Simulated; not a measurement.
# SrYSi4N7: relaxation and properties, part 2 of 3

This session takes SrYSi4N7 and sets out to relax cell and atoms.

DFT PBE, scalar-relativistic, plane waves, PAW. Earlier steps stand in the parts before.

## Step 3: Coarse relaxation

input.yaml: that of step 2 with these lines changed.

```diff
@@ -44 +44,6 @@
   eigenvalues: true
+relax:
+  adjacent_minimum: "off"
+  f_tol: 0.05
+  max_steps: 80
+  cell: { stress_tol: 0.5 }
```

Launch:

```console
$ dft run input.yaml --threads 8 --pin off --max-ram 22528MiB --backend cpu --events-out ev --progress --plain --runs-dir out
```

Log:

```text
Warning: RAYON_NUM_THREADS=8 ignored (pool sized by the plan → 8); use --threads N
Engine: dft, x86_64-unknown-linux-gnu
Pseudopotentials: kind: paw
Pseudopotential: Sr, paw, valence charge 10, recommended cutoff 420 eV (normal), Sr.paw
Pseudopotential: Y, paw, valence charge 11, recommended cutoff 420 eV (normal), Y.paw
Pseudopotential: Si, paw, valence charge 4, recommended cutoff 420 eV (normal), Si.paw
Pseudopotential: N, paw, valence charge 5, recommended cutoff 420 eV (normal), N.paw
Functional definition: PBE
  parameter kappa = 0.804
  parameter beta = 0.06672455060314922
  exchange = pbe_x(kappa = kappa, mu = beta*pi^2/3)
  correlation = pbe_c(beta = beta)
Crystal: 26 atoms, lattice volume = 300.837 Å³
Basis set: ecut = 420 eV, 5823 PW (Γ), exchange–correlation on 90×90×144 points (8 copies of the dense FFT grid, shifted against one another)
Bands: 98, of which v1, the nominal top of the filled ones, is band 72 counted from 1 (71 counted from 0)
Symmetry: 12 space group operations
Space group: P63mc (ITA 186), of the structure as read, at distance tolerance 6.7e-5 Å
k-points: 14 of 72
Non-local potential: Sr, projectors of the file, l = 0: 3, l = 1: 2, l = 2: 2
Non-local potential: Y, projectors of the file, l = 0: 3, l = 1: 2, l = 2: 2, l = 3: 1
Non-local potential: Si, projectors of the file, l = 0: 2, l = 1: 2, l = 2: 2
Non-local potential: N, projectors of the file, l = 0: 2, l = 1: 2, l = 2: 1
PAW form: soft (Blöchl's): semilocal exchange-correlation on the pseudo side does not see the compensation charge
PAW one-centre angular grid: Sr, 110 points (default); XC on 64 Gauss nodes
PAW one-centre angular grid: Y, 590 points (default); XC on 64 Gauss nodes
PAW one-centre angular grid: Si, 110 points (default); XC on 64 Gauss nodes
PAW one-centre angular grid: N, 110 points (default); XC on 64 Gauss nodes
Initial density: superposition of atomic densities (neutral atoms: chi_scale 0, normalization atom), corrected by the library's trained network
Initial wavefunctions: pseudopotential atomic-orbital guess
Functional: x = pbe(κ = 0.804, μ = 0.2195149727645171), c = pbe(β = 0.06672455060314922)
SCF iter   1: F=—  HF=-25280.133294 eV  |F-HF|=—  |Δ(HF+E_count)|=         —  Δρ=3.18e-3  dr2=4.63e-2  ethr=1.77e-3  ⟨swp⟩=11.4  Hψ=8187  notcnv=0  defer=12
preconditioner: auto → Resta (q_TF=auto, 2.413 Å⁻¹)  ε∞=4.0  [insulator: Δε(μ)=3.028 eV  Ē_g=14.418 eV  σ=0.100 eV  W_gap=1.00  n_scr=66 (ndim 8)  ℏωp=25.0 eV  f_vac=0.000  D(μ)=0.00/eV (n_scr^D=0)  ε∞_Penn≈4.0]
SCF iter   2: F=—  HF=-25280.125211 eV  |F-HF|=—  |Δ(HF+E_count)|=   8.08e-3  Δρ=1.57e-3  dr2=9.01e-3  ethr=3.21e-5  ⟨swp⟩=2.0  Hψ=2123  notcnv=0  defer=14
SCF iter   3: F=—  HF=-25280.123442 eV  |F-HF|=—  |Δ(HF+E_count)|=   1.77e-3  Δρ=5.95e-4  dr2=2.41e-3  ethr=6.26e-6  ⟨swp⟩=2.3  Hψ=1781  notcnv=0  defer=14
SCF iter   4: F=—  HF=-25280.122792 eV  |F-HF|=—  |Δ(HF+E_count)|=   6.50e-4  Δρ=1.96e-4  dr2=9.47e-5  ethr=1.67e-6  ⟨swp⟩=2.0  Hψ=1858  notcnv=0  defer=14
SCF iter   5: F=—  HF=-25280.123588 eV  |F-HF|=—  |Δ(HF+E_count)|=   7.95e-4  Δρ=7.72e-5  dr2=1.40e-5  ethr=6.58e-8  ⟨swp⟩=2.0  Hψ=1916  notcnv=0  defer=14
SCF iter   6: F=—  HF=-25280.123587 eV  |F-HF|=—  |Δ(HF+E_count)|=   5.08e-7  Δρ=1.47e-5  dr2=6.63e-7  ethr=9.70e-9  ⟨swp⟩=2.0  Hψ=1880  notcnv=0  defer=16
SCF iter   7: F=-25280.123587 eV  HF=-25280.123587 eV  |F-HF|=1.12e-8  |Δ(HF+E_count)|=   1.97e-7  Δρ=4.77e-6  dr2=6.05e-8  ethr=6.94e-11  ⟨swp⟩=12.7  Hψ=7499  notcnv=0
SCF 1 converged in 7 iterations: F = -25280.123587 eV  dr2 = 6.05e-8
relax step   1: F+E_penalty+E_count = -25280.12358722 eV  Δ(F+E_penalty+E_count) = +0.000e0 eV  max|allowed force component| = 6.476e-1 eV/Å  Δτ_max = 0.0000 Å  P = +9.050 GPa  Ω = 300.837 Å³  (7 SCF iters, dr2 threshold 1.00e-7 eV, accepted)
Crystal: 26 atoms, lattice volume = 309.806 Å³
Basis set: ecut = 420 eV, 6015 PW (Γ), exchange–correlation on 90×90×144 points (8 copies of the dense FFT grid, shifted against one another)
Initial density: handed on by an earlier stage of this run
Initial wavefunctions: those handed on with the density
iter 1 solved again at ethr=1.24e-4 eV; its pass at ethr=3.10e-3 eV (dr2=1.78e-1 eV) is discarded
SCF iter   1: F=—  HF=-25280.450978 eV  |F-HF|=—  |Δ(HF+E_count)|=         —  Δρ=7.03e-3  dr2=1.85e-1  ethr=1.24e-4  ⟨swp⟩=1.5  Hψ=6819  notcnv=0
preconditioner: auto → Resta (q_TF=auto, 2.401 Å⁻¹)  ε∞=4.0  [insulator: Δε(μ)=2.774 eV  Ē_g=14.216 eV  σ=0.100 eV  W_gap=1.00  n_scr=66 (ndim 8)  ℏωp=24.6 eV  f_vac=0.000  D(μ)=0.00/eV (n_scr^D=0)  ε∞_Penn≈4.0]
SCF iter   2: F=—  HF=-25280.403059 eV  |F-HF|=—  |Δ(HF+E_count)|=   4.79e-2  Δρ=2.52e-3  dr2=2.27e-2  ethr=1.24e-4  ⟨swp⟩=2.0  Hψ=1967  notcnv=0
SCF iter   3: F=—  HF=-25280.398147 eV  |F-HF|=—  |Δ(HF+E_count)|=   4.91e-3  Δρ=1.09e-3  dr2=4.49e-3  ethr=1.58e-5  ⟨swp⟩=2.9  Hψ=2258  notcnv=0
SCF iter   4: F=—  HF=-25280.397523 eV  |F-HF|=—  |Δ(HF+E_count)|=   6.24e-4  Δρ=3.04e-4  dr2=2.45e-4  ethr=3.12e-6  ⟨swp⟩=2.7  Hψ=2384  notcnv=0
SCF iter   5: F=—  HF=-25280.398347 eV  |F-HF|=—  |Δ(HF+E_count)|=   8.24e-4  Δρ=1.36e-4  dr2=5.38e-5  ethr=1.70e-7  ⟨swp⟩=2.0  Hψ=2133  notcnv=0
SCF iter   6: F=-25280.398353 eV  HF=-25280.398351 eV  |F-HF|=1.97e-6  |Δ(HF+E_count)|=   4.88e-6  Δρ=3.35e-5  dr2=2.18e-6  ethr=1.81e-9  ⟨swp⟩=8.4  Hψ=7612  notcnv=0
SCF 2 converged in 6 iterations: F = -25280.398353 eV  dr2 = 2.18e-6
relax step   2: F+E_penalty+E_count = -25280.39835339 eV  Δ(F+E_penalty+E_count) = -2.748e-1 eV  max|allowed force component| = 4.953e-1 eV/Å  Δτ_max = 0.0637 Å  P = +2.998 GPa  Ω = 309.806 Å³  energy of the carried Pulay correction = -2.179e-2 eV  (6 SCF iters, dr2 threshold 2.60e-6 eV, accepted)
Crystal: 26 atoms, lattice volume = 314.254 Å³
Basis set: ecut = 420 eV, 6135 PW (Γ), exchange–correlation on 90×90×144 points (8 copies of the dense FFT grid, shifted against one another)
iter 1 solved again at ethr=8.37e-5 eV; its pass at ethr=3.10e-3 eV (dr2=1.20e-1 eV) is discarded
SCF iter   1: F=—  HF=-25280.534302 eV  |F-HF|=—  |Δ(HF+E_count)|=         —  Δρ=5.34e-3  dr2=1.33e-1  ethr=8.37e-5  ⟨swp⟩=1.9  Hψ=6969  notcnv=0
preconditioner: auto → Resta (q_TF=auto, 2.396 Å⁻¹)  ε∞=4.0  [insulator: Δε(μ)=2.704 eV  Ē_g=14.142 eV  σ=0.100 eV  W_gap=1.00  n_scr=72 (ndim 8)  ℏωp=24.4 eV  f_vac=0.000  D(μ)=0.00/eV (n_scr^D=0)  ε∞_Penn≈4.0]
SCF iter   2: F=—  HF=-25280.499255 eV  |F-HF|=—  |Δ(HF+E_count)|=   3.50e-2  Δρ=2.30e-3  dr2=2.42e-2  ethr=8.37e-5  ⟨swp⟩=2.4  Hψ=2051  notcnv=0
SCF iter   3: F=—  HF=-25280.492114 eV  |F-HF|=—  |Δ(HF+E_count)|=   7.14e-3  Δρ=8.81e-4  dr2=3.07e-3  ethr=1.68e-5  ⟨swp⟩=2.0  Hψ=2172  notcnv=0
SCF iter   4: F=—  HF=-25280.491442 eV  |F-HF|=—  |Δ(HF+E_count)|=   6.72e-4  Δρ=2.76e-4  dr2=2.02e-4  ethr=2.13e-6  ⟨swp⟩=2.0  Hψ=2060  notcnv=0
SCF iter   5: F=—  HF=-25280.492339 eV  |F-HF|=—  |Δ(HF+E_count)|=   8.97e-4  Δρ=1.27e-4  dr2=4.76e-5  ethr=1.41e-7  ⟨swp⟩=2.0  Hψ=2221  notcnv=0
SCF iter   6: F=-25280.492338 eV  HF=-25280.492336 eV  |F-HF|=1.65e-6  |Δ(HF+E_count)|=   3.37e-6  Δρ=3.35e-5  dr2=2.25e-6  ethr=1.81e-9  ⟨swp⟩=8.3  Hψ=7379  notcnv=0
SCF 3 converged in 6 iterations: F = -25280.492338 eV  dr2 = 2.25e-6
relax step   3: F+E_penalty+E_count = -25280.49233763 eV  Δ(F+E_penalty+E_count) = -9.398e-2 eV  max|allowed force component| = 3.013e-1 eV/Å  Δτ_max = 0.0885 Å  P = -0.099 GPa  Ω = 314.254 Å³  energy of the carried Pulay correction = -3.235e-2 eV  (6 SCF iters, dr2 threshold 2.60e-6 eV, accepted)
[... 10 lines left out ...]
relax step   4: F+E_penalty+E_count = -25280.51369097 eV  Δ(F+E_penalty+E_count) = -2.135e-2 eV  max|allowed force component| = 1.480e-1 eV/Å  Δτ_max = 0.0254 Å  P = -0.117 GPa  Ω = 313.720 Å³  energy of the carried Pulay correction = -3.109e-2 eV  (5 SCF iters, dr2 threshold 2.60e-6 eV, accepted)
[... 9 lines left out ...]
relax step   5: F+E_penalty+E_count = -25280.50341629 eV  Δ(F+E_penalty+E_count) = +1.027e-2 eV  max|allowed force component| = 4.564e-1 eV/Å  Δτ_max = 0.0248 Å  P = -0.016 GPa  Ω = 313.600 Å³  energy of the carried Pulay correction = -3.081e-2 eV  (5 SCF iters, dr2 threshold 1.37e-6 eV, rejected (line search))
[... 11 lines left out ...]
relax step   6: F+E_penalty+E_count = -25280.51769688 eV  Δ(F+E_penalty+E_count) = -4.006e-3 eV  max|allowed force component| = 1.066e-2 eV/Å  Δτ_max = 0.0069 Å  P = -0.007 GPa  Ω = 313.338 Å³  energy of the carried Pulay correction = -3.019e-2 eV  (7 SCF iters, accepted)
Initial wavefunctions: pseudopotential atomic-orbital guess (no wavefunctions were taken with the density)
iter 1 solved again at ethr=9.33e-7 eV; its pass at ethr=3.10e-3 eV (dr2=1.34e-3 eV) is discarded
SCF iter   1: F=—  HF=-25280.554865 eV  |F-HF|=—  |Δ(HF+E_count)|=         —  Δρ=2.36e-4  dr2=2.62e-5  ethr=9.33e-7  ⟨swp⟩=3.1  Hψ=11468  notcnv=0
preconditioner: auto → Resta (q_TF=auto, 2.397 Å⁻¹)  ε∞=4.0  [insulator: Δε(μ)=2.782 eV  Ē_g=14.178 eV  σ=0.100 eV  W_gap=1.00  n_scr=66 (ndim 8)  ℏωp=24.5 eV  f_vac=0.000  D(μ)=0.00/eV (n_scr^D=0)  ε∞_Penn≈4.0]
SCF iter   2: F=—  HF=-25280.555481 eV  |F-HF|=—  |Δ(HF+E_count)|=   6.16e-4  Δρ=1.17e-4  dr2=5.73e-6  ethr=1.82e-8  ⟨swp⟩=2.0  Hψ=2122  notcnv=0
SCF iter   3: F=—  HF=-25280.555785 eV  |F-HF|=—  |Δ(HF+E_count)|=   3.04e-4  Δρ=3.40e-5  dr2=4.59e-7  ethr=3.98e-9  ⟨swp⟩=2.0  Hψ=1956  notcnv=0
SCF iter   4: F=-25280.555788 eV  HF=-25280.555788 eV  |F-HF|=1.29e-9  |Δ(HF+E_count)|=   2.09e-6  Δρ=2.29e-6  dr2=8.27e-9  ethr=1.81e-11  ⟨swp⟩=7.0  Hψ=6704  notcnv=0
SCF 7 converged in 4 iterations: F = -25280.555788 eV  dr2 = 8.27e-9
relax step   7: F+E_penalty+E_count = -25280.55578758 eV  Δ(F+E_penalty+E_count) = -3.809e-2 eV  max|allowed force component| = 1.022e-2 eV/Å  Δτ_max = 0.0000 Å  P = +0.191 GPa  Ω = 313.338 Å³  stress off target by 2.35e-1 GPa  SCF on the basis re-selected at this cell (its energy is not comparable with the rows above)  (4 SCF iters)
basis re-selected at this cell: Δ(F+E_penalty+E_count) = -3.809e-2 eV, ΔP = +0.197 GPa vs the last step (what re-selecting the basis moved, of the pressure what is left beyond the Pulay correction that the steps carried, after the strain that the cell walked since its last selection, with what the two solves' SCF thresholds leave and, on support functions, any second-order correction that the steps lacked; it is no measure of the basis error at this ecutwfc). This SCF's stress stands 2.35e-1 GPa from its target on what of the cell is left free (relax.cell.stress_tol is 5.00e-1 GPa) and its largest allowed force component is 1.02e-2 eV/Å (relax.f_tol is 5.00e-2 eV/Å): within both
SCF converged after 4 iterations
Free energy (F): -25280.555788 eV
Harris-Foulkes:  -25280.555788 eV  (|F-HF|=1.29e-9)
Internal energy: -25280.555788 eV  (E = F + TS)
E sigma→0 (E₀):  -25280.555788 eV
Fermi energy:    10.858209 eV
--- Per-component energies (eV) ---
  E_band       = -96.282408
  E_kinetic    = 3330.197083
  E_local      = -5177.453747  (includes V_loc(G=0)·N_el)
  E_nonlocal   = 1331.722906
  E_hartree    = 1549.767613
  E_xc         = -2002.672808
  E_vxc        = -2201.376536  (∫ρ·V_xc dr)
  E_paw        = -16927.230726  (= ΣΔE_a)
  E_vpaw       = -478.909266  (= ΣTr[D̂ρ^β])
  E_aug_tail   = 0.001399  (compensation charges beyond the density's cutoff)
  E_ewald      = -7384.887507
  E_smearing   = -0.000000  (= −TS)
  E_closure    = -0.000000  (closes the sum)
  Σ components = -25280.555788   (vs F -25280.555788, Δ=0.00e0)
--- Forces (eV/Å), atoms counted from 1 ---
  atom   1  Sr     0.00000000    -0.00000000     0.00028218
  atom   2  Sr    -0.00000000     0.00000000     0.00028218
  atom   3  Y      0.00000000    -0.00000000    -0.00310392
  atom   4  Y     -0.00000000     0.00000000    -0.00310392
  atom   5  Si     0.00000000     0.00264077     0.00148207
  atom   6  Si    -0.00228698     0.00132039     0.00148207
  atom   7  Si    -0.00228698    -0.00132039     0.00148207
  atom   8  Si    -0.00000000    -0.00264077     0.00148207
  atom   9  Si     0.00228698    -0.00132039     0.00148207
  atom  10  Si     0.00228698     0.00132039     0.00148207
  atom  11  Si     0.00000000    -0.00000000    -0.00450962
  atom  12  Si    -0.00000000     0.00000000    -0.00450962
  atom  13  N     -0.00065083    -0.00037576    -0.00091147
  atom  14  N     -0.00000000    -0.00075151    -0.00091147
  atom  15  N      0.00065083    -0.00037576    -0.00091147
  atom  16  N      0.00065083     0.00037576    -0.00091147
  atom  17  N     -0.00000000     0.00075151    -0.00091147
  atom  18  N     -0.00065083     0.00037576    -0.00091147
  atom  19  N     -0.00000000     0.00000000     0.01022387
  atom  20  N      0.00000000    -0.00000000     0.01022387
  atom  21  N     -0.00000000     0.00032564    -0.00153828
  atom  22  N     -0.00028201     0.00016282    -0.00153828
  atom  23  N     -0.00028201    -0.00016282    -0.00153828
  atom  24  N      0.00000000    -0.00032564    -0.00153828
  atom  25  N      0.00028201    -0.00016282    -0.00153828
  atom  26  N      0.00028201     0.00016282    -0.00153828
  max |Σ_I F_I| component: 2.11e-5 eV/Å
--- Stress (GPa, compression-positive) ---
        0.168065       0.000000      -0.000000
        0.000000       0.168065      -0.000000
       -0.000000      -0.000000       0.235435
  P = ⅓ Tr σ = 0.1905 GPa (1.905 kbar)
--- Band table (eV; the first three rows and the last of 14) ---
  k-point 0: bands = ["-30.8870", "-30.8869", "-24.6289", "-24.6288", "-11.1986", "-11.1667", "-11.1667", "-11.1612", "-11.1593", "-11.1593", "-7.7571", "-7.3781", "-6.7238", "-6.7238", "-6.6970", "-6.6970", "-6.6942", "-6.5236", "-6.1698", "-5.4908", "-5.0933", "-5.0933", "-5.0674", "-4.9758", "-4.8231", "-4.8231", "-4.1839", "-4.1839", "-3.9945", "-3.9945", "1.0720", "1.0720", "1.1992", "1.5409", "1.5409", "1.9202", "3.6736", "4.1572", "4.1572", "4.1627", "4.6019", "4.7000", "4.9142", "4.9142", "5.4125", "5.4801", "5.6437", "5.9233", "5.9233", "6.2043", "6.2043", "6.2610", "6.4477", "6.4477", "6.5821", "6.5821", "7.0064", "7.0064", "7.1153", "7.3388", "7.3388", "8.0407", "8.0407", "8.0455", "8.5097", "8.5097", "8.7344", "8.7344", "8.9634", "8.9634", "9.1547", "9.3472", "12.2470", "12.6004", "12.6004", "12.8516", "12.9589", "12.9589", "13.6611", "13.9821", "14.0815", "14.0815", "14.4361", "14.4361", "14.6780", "14.9467", "15.2639", "15.2779", "15.2779", "15.5342", "15.5342", "15.6712", "15.8941", "15.8941", "16.5022", "16.5470", "16.6228", "16.6228"]
  k-point 1: bands = ["-30.8870", "-30.8870", "-24.6289", "-24.6289", "-11.1798", "-11.1798", "-11.1630", "-11.1630", "-11.1630", "-11.1630", "-7.5894", "-7.5894", "-6.7111", "-6.7111", "-6.7111", "-6.7111", "-6.6827", "-6.6827", "-5.6416", "-5.6416", "-5.1284", "-5.1284", "-4.9727", "-4.9727", "-4.9727", "-4.9727", "-4.0736", "-4.0736", "-4.0736", "-4.0736", "1.2791", "1.2791", "1.2791", "1.2791", "1.6871", "1.6871", "3.3858", "3.3858", "4.5692", "4.5692", "4.5692", "4.5692", "4.9934", "4.9934", "5.4457", "5.4457", "6.0439", "6.0439", "6.0439", "6.0439", "6.4180", "6.4180", "6.4996", "6.4996", "6.4996", "6.4996", "7.0960", "7.0960", "7.1707", "7.1707", "7.1707", "7.1707", "8.3876", "8.3876", "8.3876", "8.3876", "8.7184", "8.7184", "8.7184", "8.7184", "9.2505", "9.2505", "12.7035", "12.7035", "13.0656", "13.0656", "13.0656", "13.0656", "13.8102", "13.8102", "14.0307", "14.0307", "14.0307", "14.0307", "15.0327", "15.0327", "15.1088", "15.1088", "15.1088", "15.1088", "15.4646", "15.4646", "16.4719", "16.4719", "16.4719", "16.4719", "16.5499", "16.5499"]
  k-point 2: bands = ["-30.8870", "-30.8869", "-24.6289", "-24.6288", "-11.1952", "-11.1701", "-11.1682", "-11.1648", "-11.1609", "-11.1596", "-7.7009", "-7.3243", "-6.8009", "-6.7353", "-6.7072", "-6.7069", "-6.6767", "-6.5228", "-6.0809", "-5.7840", "-5.3425", "-5.0811", "-5.0368", "-4.8226", "-4.7404", "-4.6868", "-4.1758", "-4.1696", "-4.0468", "-3.9832", "1.0864", "1.1774", "1.2604", "1.6593", "1.9166", "2.1027", "3.5393", "4.0616", "4.1014", "4.1356", "4.4989", "4.8863", "4.9148", "5.0157", "5.2867", "5.3639", "5.4897", "5.7591", "5.8156", "5.9006", "6.0456", "6.1230", "6.3777", "6.5058", "6.5706", "6.5972", "6.9576", "6.9822", "7.1160", "7.4345", "7.5295", "7.9983", "8.0211", "8.0342", "8.1842", "8.4518", "8.4764", "8.5525", "8.7330", "8.8174", "9.1578", "9.3448", "12.5704", "12.8260", "12.8875", "13.0185", "13.2533", "13.4198", "13.8953", "14.0333", "14.2044", "14.2631", "14.5377", "14.6597", "14.9908", "15.2468", "15.3389", "15.4313", "15.5435", "15.6989", "15.7200", "15.7500", "15.8547", "15.9195", "16.1762", "16.4230", "16.6032", "16.7349"]
  k-point 13: bands = ["-30.8869", "-30.8869", "-24.6288", "-24.6288", "-11.1797", "-11.1797", "-11.1795", "-11.1795", "-11.1622", "-11.1622", "-7.2460", "-7.2460", "-7.0152", "-7.0152", "-6.7239", "-6.7239", "-6.5555", "-6.5555", "-6.0689", "-6.0689", "-5.3849", "-5.3849", "-5.1015", "-5.1015", "-4.3393", "-4.3393", "-4.2571", "-4.2571", "-3.9336", "-3.9336", "1.5663", "1.5663", "2.0263", "2.0263", "3.0574", "3.0574", "3.4749", "3.4749", "3.5089", "3.5089", "4.4738", "4.4738", "4.5838", "4.5838", "5.0923", "5.0923", "5.2972", "5.2972", "5.4729", "5.4729", "5.8694", "5.8694", "6.2839", "6.2839", "6.7532", "6.7532", "7.1624", "7.1624", "7.3187", "7.3187", "7.4870", "7.4870", "7.5898", "7.5898", "7.9186", "7.9186", "8.1667", "8.1667", "8.4595", "8.4595", "8.9882", "8.9882", "13.7890", "13.7890", "14.0142", "14.0142", "14.3791", "14.3791", "14.5395", "14.5395", "14.9726", "14.9726", "15.3159", "15.3159", "15.4427", "15.4427", "15.4964", "15.4964", "15.8719", "15.8719", "16.0579", "16.0579", "16.1179", "16.1179", "16.3900", "16.3900", "16.6850", "16.6850"]
--- Relaxed structure (6 steps of the walk, 5 accepted, 1 SCFs on fresh bases) ---
  F+E_penalty+E_count = -25280.55578758 eV   max|allowed force component| = 1.022e-2 eV/Å   (the final SCF, on the basis selected at the relaxed cell)
  cell:  # Å, volume = 313.3376 Å³
    - [6.0530110583980745, -1.3789681105756474e-33, 4.021990322512305e-34]
    - [-3.0265055291990373, 5.242061345960865, 3.047023101327956e-18]
    - [-8.791534886222223e-34, 5.666869772061624e-18, 9.875042175497883]
  atoms:
    - { symbol: Sr, position: [0.33333333333333337, 0.6666666666666669, 0.36756644717120585] }
    - { symbol: Sr, position: [0.6666666666666667, 0.33333333333333337, 0.8675664471712058] }
    - { symbol: Y, position: [0.33333333333333337, 0.6666666666666669, 0.7366488665999851] }
    - { symbol: Y, position: [0.6666666666666667, 0.33333333333333337, 0.23664886659998507] }
    - { symbol: Si, position: [0.17390114843993623, 0.34780229687987246, 0.046058419871722385] }
    - { symbol: Si, position: [0.8260988515600637, 0.17390114843993623, 0.5460584198717225] }
    - { symbol: Si, position: [0.6521977031201276, 0.8260988515600638, 0.046058419871722385] }
    - { symbol: Si, position: [0.8260988515600638, 0.6521977031201276, 0.5460584198717225] }
    - { symbol: Si, position: [0.17390114843993618, 0.8260988515600638, 0.046058419871722385] }
    - { symbol: Si, position: [0.34780229687987235, 0.17390114843993623, 0.5460584198717225] }
    - { symbol: Si, position: [4.064441911692354e-21, 4.984982785251503e-20, 0.3135552356957663] }
    - { symbol: Si, position: [4.0644419116921616e-21, 4.9849827852514887e-20, 0.8135552356957664] }
    - { symbol: N, position: [0.022552293607910195, 0.5112761468039552, 0.0982424309245252] }
    - { symbol: N, position: [0.5112761468039551, 0.02255229360791006, 0.5982424309245253] }
    - { symbol: N, position: [0.48872385319604494, 0.5112761468039552, 0.0982424309245252] }
    - { symbol: N, position: [0.97744770639209, 0.488723853196045, 0.5982424309245253] }
    - { symbol: N, position: [0.488723853196045, 0.97744770639209, 0.0982424309245252] }
    - { symbol: N, position: [0.5112761468039551, 0.488723853196045, 0.5982424309245253] }
    - { symbol: N, position: [-1.7998794905564904e-20, 5.7233542180009235e-21, 0.12257298554958873] }
    - { symbol: N, position: [-1.7998794905564603e-20, 5.723354218001453e-21, 0.622572985549589] }
    - { symbol: N, position: [0.8467692015822061, 0.6935384031644126, 0.3731846375315704] }
    - { symbol: N, position: [0.1532307984177938, 0.8467692015822063, 0.8731846375315704] }
    - { symbol: N, position: [0.3064615968355875, 0.15323079841779375, 0.3731846375315704] }
    - { symbol: N, position: [0.15323079841779375, 0.3064615968355875, 0.8731846375315704] }
    - { symbol: N, position: [0.8467692015822059, 0.15323079841779375, 0.3731846375315704] }
    - { symbol: N, position: [0.6935384031644125, 0.8467692015822063, 0.8731846375315704] }
```

Run time: 28 s. Hardware: 8 threads of Intel Xeon Platinum 8488C (Sapphire Rapids), shared host; peak memory 1.6 GiB.

Step by step:

```
step  E - E(step 1) (eV/cell)  largest force component (eV/Å)  pressure (GPa)  volume (Å³)
   1                   0.0000                          0.6476            9.05       300.84
   2                  -0.2748                          0.4953            3.00       309.81
   3                  -0.3688                          0.3013           -0.10       314.25
   4                  -0.3901                          0.1480           -0.12       313.72
   5                  -0.3798                          0.4564           -0.02       313.60
   6                  -0.3941                          0.0107           -0.01       313.34
   7                  -0.4322                          0.0102            0.19       313.34
```

Step 1 is the start. Step 7 repeats the geometry before it on a plane-wave basis chosen anew for that cell, so its energy need not be comparable with the rows above. Step 5 was tried and not accepted.

|  | before | after | change |
| --- | --- | --- | --- |
| a (Å) | 5.997 | 6.053 | +0.9 % |
| b (Å) | 5.997 | 6.053 | +0.9 % |
| c (Å) | 9.659 | 9.875 | +2.2 % |
| volume (Å³/atom) | 11.57 | 12.05 | +4.2 % |
| shortest distance (Å) | 1.683 | 1.711 | +1.7 % |
| space group (0.01 Å) | P6_3mc | P6_3mc | same |

The run keeps the 12 symmetry operations of the start, so it could not have lowered the symmetry.

(Continued in part 3 of 3.)
